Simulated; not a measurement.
# ZrP3Os: what a guessed cell relaxes into, part 2 of 4

Aim: relax a trial structure of ZrP3Os and see where it ends.

DFT PBE, scalar-relativistic, plane waves, PAW. The steps go on from the part before.

### Step 3. Rough relaxation on the coarse mesh

input.yaml reads:

```yaml
crystal:
  lattice:
    - [4.46490485, 0.0, 0.0]
    - [0.0, 4.46490485, 0.0]
    - [0.0, 0.0, 4.46490485]
  atoms:
    - { symbol: Zr, position: [0.5, 0.5, 0.5] }
    - { symbol: P, position: [0.5, 0.5, 0.0] }
    - { symbol: P, position: [0.0, 0.5, 0.5] }
    - { symbol: P, position: [0.5, 0.0, 0.5] }
    - { symbol: Os, position: [0.0, 0.0, 0.0] }
basis:
  ecutwfc: 420
kpoints:
  mp_grid: { grid: [4, 4, 4] }
hamiltonian:
  xc: pbe
scf:
  occupations: { method: gaussian, width: 0.1 }
  lower_state_search: "off"
output:
  forces: true
  stress: true
  eigenvalues: true
relax:
  adjacent_minimum: "off"
  f_tol: 0.04
  max_steps: 70
  cell: { stress_tol: 0.4 }
```

Started as:

```sh
> dft run input.yaml --threads 1 --pin off --max-ram 2560MiB --backend cpu --events-out ev --progress --plain --runs-dir out
```

Output:

```text
Warning: RAYON_NUM_THREADS=1 ignored (pool sized by the plan → 1); use --threads N
Engine: dft, x86_64-unknown-linux-gnu
Pseudopotentials: kind: paw
Pseudopotential: Zr, paw, valence charge 12, recommended cutoff 420 eV (normal), Zr.paw
Pseudopotential: P, paw, valence charge 5, recommended cutoff 420 eV (normal), P.paw
Pseudopotential: Os, paw, valence charge 16, recommended cutoff 420 eV (normal), Os.paw
Functional definition: PBE
  parameter kappa = 0.804
  parameter beta = 0.06672455060314922
  exchange = pbe_x(kappa = kappa, mu = beta*pi^2/3)
  correlation = pbe_c(beta = beta)
Crystal: 5 atoms, lattice volume = 89.010 Å³
Basis set: ecut = 420 eV, 1743 PW (Γ), exchange–correlation on 60×60×60 points (8 copies of the dense FFT grid, shifted against one another)
Bands: 27, of which v1, the nominal top of the filled ones, is band 22 counted from 1 (21 counted from 0)
Symmetry: 48 space group operations
Space group: Pm-3m (ITA 221), of the structure as read, at distance tolerance 4.5e-5 Å
k-points: 10 of 64
Non-local potential: Zr, projectors of the file, l = 0: 3, l = 1: 2, l = 2: 2, l = 3: 2
Non-local potential: P, projectors of the file, l = 0: 2, l = 1: 2, l = 2: 2
Non-local potential: Os, projectors of the file, l = 0: 3, l = 1: 2, l = 2: 2, l = 3: 1
PAW form: soft (Blöchl's): semilocal exchange-correlation on the pseudo side does not see the compensation charge
PAW one-centre angular grid: Zr, 590 points (default); XC on 64 Gauss nodes
PAW one-centre angular grid: P, 110 points (default); XC on 64 Gauss nodes
PAW one-centre angular grid: Os, 590 points (default); XC on 64 Gauss nodes
Initial density: superposition of atomic densities (neutral atoms: chi_scale 0, normalization atom), corrected by the library's trained network
Initial wavefunctions: pseudopotential atomic-orbital guess
Functional: x = pbe(κ = 0.804, μ = 0.2195149727645171), c = pbe(β = 0.06672455060314922)
SCF iter   1: F=—  HF=-17826.196605 eV  |F-HF|=—  |Δ(HF+E_count)|=         —  Δρ=6.40e-3  dr2=3.88e-2  ethr=1.77e-3  ⟨swp⟩=7.6  Hψ=1334  notcnv=0
preconditioner: auto → Kerker (q_TF=auto, 2.417 Å⁻¹)  [metal: Δε(μ)=0.047 eV  Ē_g=5.673 eV  σ=0.100 eV  W_gap=0.26  n_scr=18 (ndim 8)  ℏωp=20.5 eV  f_vac=0.000  D(μ)=4.04/eV (n_scr^D=32)]
SCF iter   2: F=—  HF=-17826.198304 eV  |F-HF|=—  |Δ(HF+E_count)|=   1.70e-3  Δρ=3.50e-3  dr2=1.00e-2  ethr=9.03e-5  ⟨swp⟩=2.2  Hψ=442  notcnv=0
SCF iter   3: F=—  HF=-17826.197509 eV  |F-HF|=—  |Δ(HF+E_count)|=   7.94e-4  Δρ=6.68e-4  dr2=6.81e-4  ethr=2.33e-5  ⟨swp⟩=2.2  Hψ=391  notcnv=0
SCF iter   4: F=—  HF=-17826.197507 eV  |F-HF|=—  |Δ(HF+E_count)|=   2.71e-6  Δρ=2.39e-4  dr2=9.75e-5  ethr=1.58e-6  ⟨swp⟩=1.0  Hψ=267  notcnv=0
SCF iter   5: F=—  HF=-17826.197525 eV  |F-HF|=—  |Δ(HF+E_count)|=   1.79e-5  Δρ=4.35e-5  dr2=3.21e-6  ethr=2.27e-7  ⟨swp⟩=2.0  Hψ=331  notcnv=0
SCF iter   6: F=—  HF=-17826.197525 eV  |F-HF|=—  |Δ(HF+E_count)|=   5.63e-7  Δρ=9.63e-6  dr2=1.25e-7  ethr=7.47e-9  ⟨swp⟩=1.7  Hψ=300  notcnv=0
SCF iter   7: F=-17826.197525 eV  HF=-17826.197525 eV  |F-HF|=1.31e-8  |Δ(HF+E_count)|=   2.99e-8  Δρ=2.71e-6  dr2=1.62e-8  ethr=2.33e-10  ⟨swp⟩=8.3  Hψ=1222  notcnv=0
SCF 1 converged in 7 iterations: F = -17826.197525 eV  dr2 = 1.62e-8
relax step   1: F+E_penalty+E_count = -17826.19752511 eV  Δ(F+E_penalty+E_count) = +0.000e0 eV  max|allowed force component| = 3.865e-30 eV/Å  Δτ_max = 0.0000 Å  P = +26.543 GPa  Ω = 89.010 Å³  (7 SCF iters, dr2 threshold 1.00e-7 eV, accepted)
Crystal: 5 atoms, lattice volume = 102.672 Å³
Basis set: ecut = 420 eV, 2007 PW (Γ), exchange–correlation on 60×60×60 points (8 copies of the dense FFT grid, shifted against one another)
Initial density: handed on by an earlier stage of this run
Initial wavefunctions: those handed on with the density
SCF iter   1: F=—  HF=-17828.225481 eV  |F-HF|=—  |Δ(HF+E_count)|=         —  Δρ=4.25e-2  dr2=6.75e0  ethr=3.10e-3  ⟨swp⟩=7.8  Hψ=1203  notcnv=0
preconditioner: auto → Resta (q_TF=auto, 2.360 Å⁻¹)  ε∞=14.5  [insulator: Δε(μ)=0.160 eV  Ē_g=5.183 eV  σ=0.100 eV  W_gap=0.73  n_scr=26 (ndim 8)  ℏωp=19.0 eV  f_vac=0.000  D(μ)=2.35/eV (n_scr^D=18)  ε∞_Penn≈14.5]
SCF iter   2: F=—  HF=-17827.717504 eV  |F-HF|=—  |Δ(HF+E_count)|=   5.08e-1  Δρ=1.42e-2  dr2=7.88e-1  ethr=3.10e-3  ⟨swp⟩=2.0  Hψ=373  notcnv=0  defer=3
preconditioner: auto → Kerker (q_TF=auto, 2.360 Å⁻¹)  [metal: Δε(μ)=0.079 eV  Ē_g=5.167 eV  σ=0.100 eV  W_gap=0.41  n_scr=26 (ndim 8)  ℏωp=19.0 eV  f_vac=0.000  D(μ)=3.92/eV (n_scr^D=26)]
SCF iter   3: F=—  HF=-17827.646997 eV  |F-HF|=—  |Δ(HF+E_count)|=   7.05e-2  Δρ=3.47e-3  dr2=1.09e-2  ethr=1.83e-3  ⟨swp⟩=2.0  Hψ=325  notcnv=0  defer=4
SCF iter   4: F=—  HF=-17827.646417 eV  |F-HF|=—  |Δ(HF+E_count)|=   5.80e-4  Δρ=1.14e-3  dr2=2.06e-3  ethr=2.53e-5  ⟨swp⟩=2.4  Hψ=494  notcnv=0  defer=3
SCF iter   5: F=—  HF=-17827.646468 eV  |F-HF|=—  |Δ(HF+E_count)|=   5.09e-5  Δρ=2.87e-4  dr2=1.03e-4  ethr=4.80e-6  ⟨swp⟩=1.7  Hψ=282  notcnv=0  defer=3
SCF iter   6: F=—  HF=-17827.646546 eV  |F-HF|=—  |Δ(HF+E_count)|=   7.86e-5  Δρ=7.93e-5  dr2=1.09e-5  ethr=2.40e-7  ⟨swp⟩=2.0  Hψ=379  notcnv=0  defer=3
SCF iter   7: F=-17827.646549 eV  HF=-17827.646549 eV  |F-HF|=1.44e-7  |Δ(HF+E_count)|=   2.38e-6  Δρ=1.87e-5  dr2=4.56e-7  ethr=1.16e-9  ⟨swp⟩=7.4  Hψ=1418  notcnv=0
SCF 2 converged in 7 iterations: F = -17827.646549 eV  dr2 = 4.56e-7
relax step   2: F+E_penalty+E_count = -17827.64654852 eV  Δ(F+E_penalty+E_count) = -1.449e0 eV  max|allowed force component| = 1.062e-29 eV/Å  Δτ_max = 0.0000 Å  P = +8.858 GPa  Ω = 102.672 Å³  energy of the carried Pulay correction = -3.798e-3 eV  (7 SCF iters, dr2 threshold 5.00e-7 eV, accepted)
Crystal: 5 atoms, lattice volume = 111.200 Å³
Basis set: ecut = 420 eV, 2109 PW (Γ), exchange–correlation on 60×60×60 points (8 copies of the dense FFT grid, shifted against one another)
SCF iter   1: F=—  HF=-17828.050351 eV  |F-HF|=—  |Δ(HF+E_count)|=         —  Δρ=2.27e-2  dr2=2.06e0  ethr=3.10e-3  ⟨swp⟩=6.8  Hψ=1111  notcnv=0
preconditioner: auto → Kerker (q_TF=auto, 2.329 Å⁻¹)  [metal: Δε(μ)=0.053 eV  Ē_g=4.910 eV  σ=0.100 eV  W_gap=0.28  n_scr=26 (ndim 8)  ℏωp=18.3 eV  f_vac=0.000  D(μ)=4.13/eV (n_scr^D=26)]
SCF iter   2: F=—  HF=-17827.945261 eV  |F-HF|=—  |Δ(HF+E_count)|=   1.05e-1  Δρ=1.02e-2  dr2=4.45e-1  ethr=3.10e-3  ⟨swp⟩=1.1  Hψ=353  notcnv=0
SCF iter   3: F=—  HF=-17827.911654 eV  |F-HF|=—  |Δ(HF+E_count)|=   3.36e-2  Δρ=1.58e-3  dr2=6.37e-3  ethr=1.03e-3  ⟨swp⟩=2.1  Hψ=336  notcnv=0  defer=2
SCF iter   4: F=—  HF=-17827.910357 eV  |F-HF|=—  |Δ(HF+E_count)|=   1.30e-3  Δρ=3.11e-4  dr2=1.07e-4  ethr=1.48e-5  ⟨swp⟩=2.0  Hψ=356  notcnv=0  defer=2
SCF iter   5: F=—  HF=-17827.910514 eV  |F-HF|=—  |Δ(HF+E_count)|=   1.57e-4  Δρ=1.17e-4  dr2=2.78e-5  ethr=2.49e-7  ⟨swp⟩=2.0  Hψ=382  notcnv=0  defer=3
SCF iter   6: F=—  HF=-17827.910522 eV  |F-HF|=—  |Δ(HF+E_count)|=   8.03e-6  Δρ=2.77e-5  dr2=9.92e-7  ethr=6.47e-8  ⟨swp⟩=2.3  Hψ=377  notcnv=0  defer=3
SCF iter   7: F=-17827.910523 eV  HF=-17827.910523 eV  |F-HF|=2.42e-8  |Δ(HF+E_count)|=   6.89e-7  Δρ=5.96e-6  dr2=4.02e-8  ethr=1.16e-9  ⟨swp⟩=8.8  Hψ=1256  notcnv=0
SCF 3 converged in 7 iterations: F = -17827.910523 eV  dr2 = 4.02e-8
relax step   3: F+E_penalty+E_count = -17827.91052291 eV  Δ(F+E_penalty+E_count) = -2.640e-1 eV  max|allowed force component| = 1.067e-29 eV/Å  Δτ_max = 0.0000 Å  P = +1.539 GPa  Ω = 111.200 Å³  energy of the carried Pulay correction = -5.908e-3 eV  (7 SCF iters, dr2 threshold 5.00e-7 eV, accepted)
Crystal: 5 atoms, lattice volume = 113.176 Å³
Basis set: ecut = 420 eV, 2205 PW (Γ), exchange–correlation on 60×60×60 points (8 copies of the dense FFT grid, shifted against one another)
iter 1 solved again at ethr=1.70e-4 eV; its pass at ethr=3.10e-3 eV (dr2=7.33e-2 eV) is discarded
SCF iter   1: F=—  HF=-17827.926274 eV  |F-HF|=—  |Δ(HF+E_count)|=         —  Δρ=4.34e-3  dr2=7.82e-2  ethr=1.70e-4  ⟨swp⟩=1.3  Hψ=1296  notcnv=0
preconditioner: auto → Kerker (q_TF=auto, 2.322 Å⁻¹)  [metal: Δε(μ)=0.072 eV  Ē_g=4.857 eV  σ=0.100 eV  W_gap=0.38  n_scr=26 (ndim 8)  ℏωp=18.1 eV  f_vac=0.000  D(μ)=5.93/eV (n_scr^D=56)]
SCF iter   2: F=—  HF=-17827.921949 eV  |F-HF|=—  |Δ(HF+E_count)|=   4.32e-3  Δρ=2.19e-3  dr2=2.09e-2  ethr=1.70e-4  ⟨swp⟩=1.6  Hψ=276  notcnv=0
SCF iter   3: F=—  HF=-17827.920254 eV  |F-HF|=—  |Δ(HF+E_count)|=   1.70e-3  Δρ=2.79e-4  dr2=2.62e-4  ethr=4.86e-5  ⟨swp⟩=1.7  Hψ=286  notcnv=0
SCF iter   4: F=—  HF=-17827.920301 eV  |F-HF|=—  |Δ(HF+E_count)|=   4.72e-5  Δρ=6.81e-5  dr2=6.91e-6  ethr=6.09e-7  ⟨swp⟩=2.0  Hψ=388  notcnv=0
SCF iter   5: F=—  HF=-17827.920303 eV  |F-HF|=—  |Δ(HF+E_count)|=   2.05e-6  Δρ=2.12e-5  dr2=8.92e-7  ethr=1.61e-8  ⟨swp⟩=2.0  Hψ=370  notcnv=0
SCF iter   6: F=-17827.920304 eV  HF=-17827.920304 eV  |F-HF|=2.63e-9  |Δ(HF+E_count)|=   3.58e-7  Δρ=6.26e-6  dr2=6.43e-8  ethr=1.16e-9  ⟨swp⟩=6.2  Hψ=1147  notcnv=0
SCF 4 converged in 6 iterations: F = -17827.920304 eV  dr2 = 6.43e-8
relax step   4: F+E_penalty+E_count = -17827.92030381 eV  Δ(F+E_penalty+E_count) = -9.781e-3 eV  max|allowed force component| = 3.484e-30 eV/Å  Δτ_max = 0.0000 Å  P = +0.138 GPa  Ω = 113.176 Å³  energy of the carried Pulay correction = -6.372e-3 eV  (6 SCF iters, dr2 threshold 5.00e-7 eV, accepted)
Basis set: ecut = 420 eV, 2205 PW (Γ), exchange–correlation on 72×72×72 points (8 copies of the dense FFT grid, shifted against one another)
Initial wavefunctions: pseudopotential atomic-orbital guess (no wavefunctions were taken with the density)
iter 1 solved again at ethr=1.81e-6 eV; its pass at ethr=3.10e-3 eV (dr2=7.77e-4 eV) is discarded
SCF iter   1: F=—  HF=-17827.939841 eV  |F-HF|=—  |Δ(HF+E_count)|=         —  Δρ=7.63e-4  dr2=5.62e-5  ethr=1.81e-6  ⟨swp⟩=3.0  Hψ=1935  notcnv=0
preconditioner: auto → Resta (q_TF=auto, 2.322 Å⁻¹)  ε∞=14.9  [insulator: Δε(μ)=0.106 eV  Ē_g=4.860 eV  σ=0.100 eV  W_gap=0.54  n_scr=26 (ndim 8)  ℏωp=18.1 eV  f_vac=0.000  D(μ)=5.51/eV (n_scr^D=56)  ε∞_Penn≈14.9]
SCF iter   2: F=—  HF=-17827.941922 eV  |F-HF|=—  |Δ(HF+E_count)|=   2.08e-3  Δρ=3.90e-4  dr2=1.21e-5  ethr=1.31e-7  ⟨swp⟩=2.2  Hψ=415  notcnv=0
SCF iter   3: F=—  HF=-17827.942623 eV  |F-HF|=—  |Δ(HF+E_count)|=   7.01e-4  Δρ=5.10e-5  dr2=8.75e-7  ethr=2.80e-8  ⟨swp⟩=2.0  Hψ=475  notcnv=0
SCF iter   4: F=—  HF=-17827.942631 eV  |F-HF|=—  |Δ(HF+E_count)|=   8.36e-6  Δρ=3.14e-6  dr2=4.97e-9  ethr=2.03e-9  ⟨swp⟩=2.0  Hψ=379  notcnv=0
iter 5 did not close the SCF: its close was put off for the readings that it lacked (scf_convergence_deferred on its scf_iter line)
SCF iter   5: F=-17827.942631 eV  HF=-17827.942631 eV  |F-HF|=4.55e-10  |Δ(HF+E_count)|=   1.66e-8  Δρ=7.26e-7  dr2=7.05e-10  ethr=1.16e-11  ⟨swp⟩=2.1  Hψ=481  notcnv=0
SCF iter   6: F=-17827.942631 eV  HF=-17827.942631 eV  |F-HF|=1.09e-11  |Δ(HF+E_count)|=  5.09e-10  Δρ=2.07e-7  dr2=8.82e-11  ethr=1.64e-12  ⟨swp⟩=3.8  Hψ=1150  notcnv=0
SCF 5 converged in 6 iterations: F = -17827.942631 eV  dr2 = 8.82e-11
relax step   5: F+E_penalty+E_count = -17827.94263107 eV  Δ(F+E_penalty+E_count) = -2.233e-2 eV  max|allowed force component| = 7.557e-30 eV/Å  Δτ_max = 0.0000 Å  P = +0.452 GPa  Ω = 113.176 Å³  stress off target by 4.52e-1 GPa  SCF on the basis re-selected at this cell (its energy is not comparable with the rows above)  (6 SCF iters)
basis re-selected at this cell: Δ(F+E_penalty+E_count) = -2.233e-2 eV, ΔP = +0.314 GPa vs the last step (what re-selecting the basis moved, of the pressure what is left beyond the Pulay correction that the steps carried, after the strain that the cell walked since its last selection, with what the two solves' SCF thresholds leave and, on support functions, any second-order correction that the steps lacked; it is no measure of the basis error at this ecutwfc). The dense FFT grid was sized anew with the basis: this SCF ran on 36×36×36 points, the steps before it on 30×30×30, so part of this shift can come from that change (see relax.cell in the input reference). This SCF's stress stands 4.52e-1 GPa from its target on what of the cell is left free (relax.cell.stress_tol is 4.00e-1 GPa) and its largest allowed force component is 7.56e-30 eV/Å (relax.f_tol is 4.00e-2 eV/Å): not within both, so this SCF does not close the relaxation
Crystal: 5 atoms, lattice volume = 113.827 Å³
iter 1 solved again at ethr=1.67e-5 eV; its pass at ethr=3.10e-3 eV (dr2=7.18e-3 eV) is discarded
SCF iter   1: F=—  HF=-17827.944146 eV  |F-HF|=—  |Δ(HF+E_count)|=         —  Δρ=1.35e-3  dr2=7.67e-3  ethr=1.67e-5  ⟨swp⟩=1.3  Hψ=1169  notcnv=0
preconditioner: auto → Kerker (q_TF=auto, 2.320 Å⁻¹)  [metal: Δε(μ)=0.095 eV  Ē_g=4.841 eV  σ=0.100 eV  W_gap=0.49  n_scr=26 (ndim 8)  ℏωp=18.1 eV  f_vac=0.000  D(μ)=5.66/eV (n_scr^D=56)]
SCF iter   2: F=—  HF=-17827.943703 eV  |F-HF|=—  |Δ(HF+E_count)|=   4.42e-4  Δρ=6.90e-4  dr2=2.11e-3  ethr=1.67e-5  ⟨swp⟩=1.2  Hψ=272  notcnv=0
preconditioner: auto → Resta (q_TF=auto, 2.320 Å⁻¹)  ε∞=15.0  [insulator: Δε(μ)=0.101 eV  Ē_g=4.842 eV  σ=0.100 eV  W_gap=0.52  n_scr=26 (ndim 8)  ℏωp=18.1 eV  f_vac=0.000  D(μ)=5.60/eV (n_scr^D=56)  ε∞_Penn≈15.0]
SCF iter   3: F=—  HF=-17827.943520 eV  |F-HF|=—  |Δ(HF+E_count)|=   1.83e-4  Δρ=8.10e-5  dr2=1.06e-5  ethr=4.90e-6  ⟨swp⟩=1.9  Hψ=296  notcnv=0
SCF iter   4: F=—  HF=-17827.943504 eV  |F-HF|=—  |Δ(HF+E_count)|=   1.61e-5  Δρ=2.36e-5  dr2=5.78e-7  ethr=2.46e-8  ⟨swp⟩=2.5  Hψ=451  notcnv=0
iter 5 did not close the SCF: its close was put off for the readings that it lacked (scf_convergence_deferred on its scf_iter line)
SCF iter   5: F=-17827.943504 eV  HF=-17827.943504 eV  |F-HF|=9.47e-9  |Δ(HF+E_count)|=   2.13e-7  Δρ=8.25e-6  dr2=1.19e-7  ethr=1.34e-9  ⟨swp⟩=2.0  Hψ=357  notcnv=0
SCF iter   6: F=-17827.943505 eV  HF=-17827.943505 eV  |F-HF|=1.07e-9  |Δ(HF+E_count)|=   4.76e-8  Δρ=2.42e-6  dr2=7.65e-9  ethr=2.77e-10  ⟨swp⟩=3.9  Hψ=1148  notcnv=0
SCF 6 converged in 6 iterations: F = -17827.943505 eV  dr2 = 7.65e-9
relax step   6: F+E_penalty+E_count = -17827.94350454 eV  Δ(F+E_penalty+E_count) = -8.735e-4 eV  max|allowed force component| = 5.785e-30 eV/Å  Δτ_max = 0.0000 Å  P = +0.030 GPa  Ω = 113.827 Å³  energy of the carried Pulay correction = -1.030e-4 eV  (6 SCF iters, dr2 threshold 5.00e-7 eV, accepted)
iter 1 solved again at ethr=1.40e-6 eV; its pass at ethr=3.10e-3 eV (dr2=6.03e-4 eV) is discarded
SCF iter   1: F=—  HF=-17827.943620 eV  |F-HF|=—  |Δ(HF+E_count)|=         —  Δρ=3.45e-5  dr2=5.80e-8  ethr=1.40e-6  ⟨swp⟩=3.5  Hψ=1957  notcnv=0
eigensolver tolerance schedule: the retry pair's looser diagonalisation over-reported the residual by 10394.89 of it (diagonalisation noise at an unbounded share of the residual, at the tolerance the schedule requests for it); recorded, not acted on — ethr = c·dr2/N_el stays at c = 1.0e-1
preconditioner: auto → Resta (q_TF=auto, 2.320 Å⁻¹)  ε∞=14.9  [insulator: Δε(μ)=0.102 eV  Ē_g=4.842 eV  σ=0.100 eV  W_gap=0.52  n_scr=26 (ndim 8)  ℏωp=18.1 eV  f_vac=0.000  D(μ)=5.53/eV (n_scr^D=56)  ε∞_Penn≈14.9]
SCF iter   2: F=—  HF=-17827.943628 eV  |F-HF|=—  |Δ(HF+E_count)|=   8.05e-6  Δρ=1.74e-5  dr2=1.17e-8  ethr=1.35e-10  ⟨swp⟩=4.1  Hψ=705  notcnv=0
iter 3 did not close the SCF: its close was put off for the readings that it lacked (scf_convergence_deferred on its scf_iter line)
SCF iter   3: F=-17827.943631 eV  HF=-17827.943631 eV  |F-HF|=6.86e-8  |Δ(HF+E_count)|=   3.00e-6  Δρ=2.69e-6  dr2=9.70e-10  ethr=2.73e-11  ⟨swp⟩=2.6  Hψ=431  notcnv=0
iter 4 did not close the SCF: its close was put off for the readings that it lacked (scf_convergence_deferred on its scf_iter line)
SCF iter   4: F=-17827.943631 eV  HF=-17827.943631 eV  |F-HF|=2.76e-10  |Δ(HF+E_count)|=   6.85e-8  Δρ=3.64e-7  dr2=2.15e-10  ethr=2.26e-12  ⟨swp⟩=2.4  Hψ=389  notcnv=0
iter 5 did not close the SCF: its close was put off for the readings that it lacked (scf_convergence_deferred on its scf_iter line)
SCF iter   5: F=-17827.943631 eV  HF=-17827.943631 eV  |F-HF|=4.73e-11  |Δ(HF+E_count)|=  2.84e-10  Δρ=9.35e-8  dr2=8.48e-12  ethr=1.00e-12  ⟨swp⟩=2.2  Hψ=353  notcnv=0
SCF iter   6: F=-17827.943631 eV  HF=-17827.943631 eV  |F-HF|=7.28e-12  |Δ(HF+E_count)|=  5.09e-11  Δρ=4.04e-8  dr2=1.65e-12  ethr=1.00e-12  ⟨swp⟩=3.9  Hψ=984  notcnv=0
SCF 7 converged in 6 iterations: F = -17827.943631 eV  dr2 = 1.65e-12
relax step   7: F+E_penalty+E_count = -17827.94363079 eV  Δ(F+E_penalty+E_count) = -1.263e-4 eV  max|allowed force component| = 4.214e-30 eV/Å  Δτ_max = 0.0000 Å  P = +0.028 GPa  Ω = 113.827 Å³  stress off target by 2.84e-2 GPa  SCF on the basis re-selected at this cell (its energy is not comparable with the rows above)  (6 SCF iters)
basis re-selected at this cell: Δ(F+E_penalty+E_count) = -1.263e-4 eV, ΔP = -0.001 GPa vs the last step (what re-selecting the basis moved, of the pressure what is left beyond the Pulay correction that the steps carried, after the strain that the cell walked since its last selection, with what the two solves' SCF thresholds leave and, on support functions, any second-order correction that the steps lacked; it is no measure of the basis error at this ecutwfc). This SCF's stress stands 2.84e-2 GPa from its target on what of the cell is left free (relax.cell.stress_tol is 4.00e-1 GPa) and its largest allowed force component is 4.21e-30 eV/Å (relax.f_tol is 4.00e-2 eV/Å): within both
SCF converged after 6 iterations
Free energy (F): -17827.943631 eV
Harris-Foulkes:  -17827.943631 eV  (|F-HF|=7.28e-12)
Internal energy: -17827.915971 eV  (E = F + TS)
E sigma→0 (E₀):  -17827.929801 eV
Entropy (-TS):   -0.027660 eV (-5.532 meV/atom)
Fermi energy:    8.285633 eV
--- Per-component energies (eV) ---
  E_band       = -429.955542
  E_kinetic    = 1104.711120
  E_local      = -2798.309566  (includes V_loc(G=0)·N_el)
  E_nonlocal   = 178.802006
  E_hartree    = 1022.108437
  E_xc         = -605.042519
  E_vxc        = -646.558433  (∫ρ·V_xc dr)
  E_paw        = -13673.998007  (= ΣΔE_a)
  E_vpaw       = -312.817455  (= ΣTr[D̂ρ^β])
  E_aug_tail   = -0.000038  (compensation charges beyond the density's cutoff)
  E_ewald      = -3056.187403
  E_smearing   = -0.027660  (= −TS)
  E_closure    = 0.000000  (closes the sum)
  Σ components = -17827.943631   (vs F -17827.943631, Δ=0.00e0)
--- Forces (eV/Å), atoms counted from 1 ---
  atom   1  Zr     0.00000000     0.00000000     0.00000000
  atom   2  P      0.00000000     0.00000000    -0.00000000
  atom   3  P     -0.00000000    -0.00000000     0.00000000
  atom   4  P      0.00000000    -0.00000000    -0.00000000
  atom   5  Os    -0.00000000     0.00000000     0.00000000
  max |Σ_I F_I| component: 5.23e-30 eV/Å
--- Stress (GPa, compression-positive) ---
        0.028425      -0.000000       0.000000
       -0.000000       0.028425       0.000000
        0.000000       0.000000       0.028425
  P = ⅓ Tr σ = 0.0284 GPa (0.284 kbar)
--- Band table (eV; the first three rows and the last of 10) ---
  k-point 0: bands = ["-76.8614", "-39.5925", "-36.2832", "-36.2832", "-36.2832", "-17.8841", "-17.8841", "-17.8841", "-2.8437", "-1.0278", "-1.0278", "5.6590", "5.6590", "5.6590", "7.4994", "7.4994", "7.4994", "7.6513", "7.6513", "8.0061", "8.2408", "8.2408", "8.2408", "9.2709", "9.2709", "9.2709", "9.4999"]
  k-point 1: bands = ["-76.8614", "-39.5922", "-36.2833", "-36.2832", "-36.2832", "-17.9001", "-17.8837", "-17.8837", "-2.5604", "-0.9909", "-0.9714", "4.9644", "5.6645", "5.6645", "6.6436", "6.6436", "6.7754", "7.1247", "7.6131", "7.8520", "8.4910", "8.4910", "9.0935", "9.1222", "9.3004", "9.3004", "9.6935"]
  k-point 2: bands = ["-76.8614", "-39.5919", "-36.2834", "-36.2832", "-36.2832", "-17.9159", "-17.8832", "-17.8832", "-2.2187", "-0.9563", "-0.9529", "4.7997", "5.6207", "5.8216", "5.8216", "5.9970", "5.9970", "6.3176", "7.7540", "8.0332", "8.4335", "8.4335", "8.9460", "9.5196", "9.7859", "9.7859", "11.3416"]
  k-point 9: bands = ["-76.8614", "-39.5908", "-36.2834", "-36.2834", "-36.2834", "-17.9137", "-17.9137", "-17.9137", "-0.6561", "-0.6561", "-0.6561", "3.8636", "4.2488", "4.2488", "4.2488", "5.1961", "5.1961", "7.3372", "8.0147", "8.0147", "8.0147", "8.0562", "8.0562", "10.0580", "10.0580", "10.0580", "12.4473"]
--- Relaxed structure (5 steps of the walk, 5 accepted, 2 SCFs on fresh bases) ---
  F+E_penalty+E_count = -17827.94363079 eV   max|allowed force component| = 4.214e-30 eV/Å   (the final SCF, on the basis selected at the relaxed cell)
  cell:  # Å, volume = 113.8269 Å³
    - [4.8463518568243025, -1.3000027124613842e-33, 1.2839532962581575e-33]
    - [-2.728400754548583e-34, 4.8463518568243025, 3.209883240645393e-34]
    - [2.3111159332646834e-33, 3.209883240645393e-34, 4.8463518568243025]
  atoms:
    - { symbol: Zr, position: [0.5, 0.5, 0.5] }
    - { symbol: P, position: [0.5, 0.5, -2.2466066943287257e-38] }
    - { symbol: P, position: [2.1567424269440898e-36, 0.5, 0.5] }
    - { symbol: P, position: [0.5, -1.2131676150957289e-36, 0.5] }
    - { symbol: Os, position: [-3.145249372364568e-37, 4.7178740591182284e-37, 2.021946025207716e-37] }
```

Run time: 18 s. Hardware: 1 thread of Intel Xeon Platinum 8259CL at 2.50GHz (Skylake/Cascade Lake), shared host; peak memory 0.43 GiB.

Step by step:

| step | E - E(step 1) (eV/cell) | largest force component (eV/Å) | pressure (GPa) | volume (Å³) |
| --- | --- | --- | --- | --- |
| 1 | 0.0000 | 0.0000 | 26.54 | 89.01 |
| 2 | -1.4490 | 0.0000 | 8.86 | 102.67 |
| 3 | -1.7130 | 0.0000 | 1.54 | 111.20 |
| 4 | -1.7228 | 0.0000 | 0.14 | 113.18 |
| 5 | -1.7451 | 0.0000 | 0.45 | 113.18 |
| 6 | -1.7460 | 0.0000 | 0.03 | 113.83 |
| 7 | -1.7461 | 0.0000 | 0.03 | 113.83 |

Step 1 is the start. Steps 5, 7 each repeat the geometry before them on a plane-wave basis chosen anew, so the energy can jump there without any move.

|  | before | after | change |
| --- | --- | --- | --- |
| a (Å) | 4.465 | 4.846 | +8.5 % |
| b (Å) | 4.465 | 4.846 | +8.5 % |
| c (Å) | 4.465 | 4.846 | +8.5 % |
| volume (Å³/atom) | 17.80 | 22.77 | +27.9 % |
| shortest distance (Å) | 2.232 | 2.423 | +8.5 % |
| space group (0.01 Å) | Pm-3m | Pm-3m | same |

Forces and stress were held to the start's 48 operations: a distortion of lower symmetry was not tested.

(Part 2 of 4 ends here.)
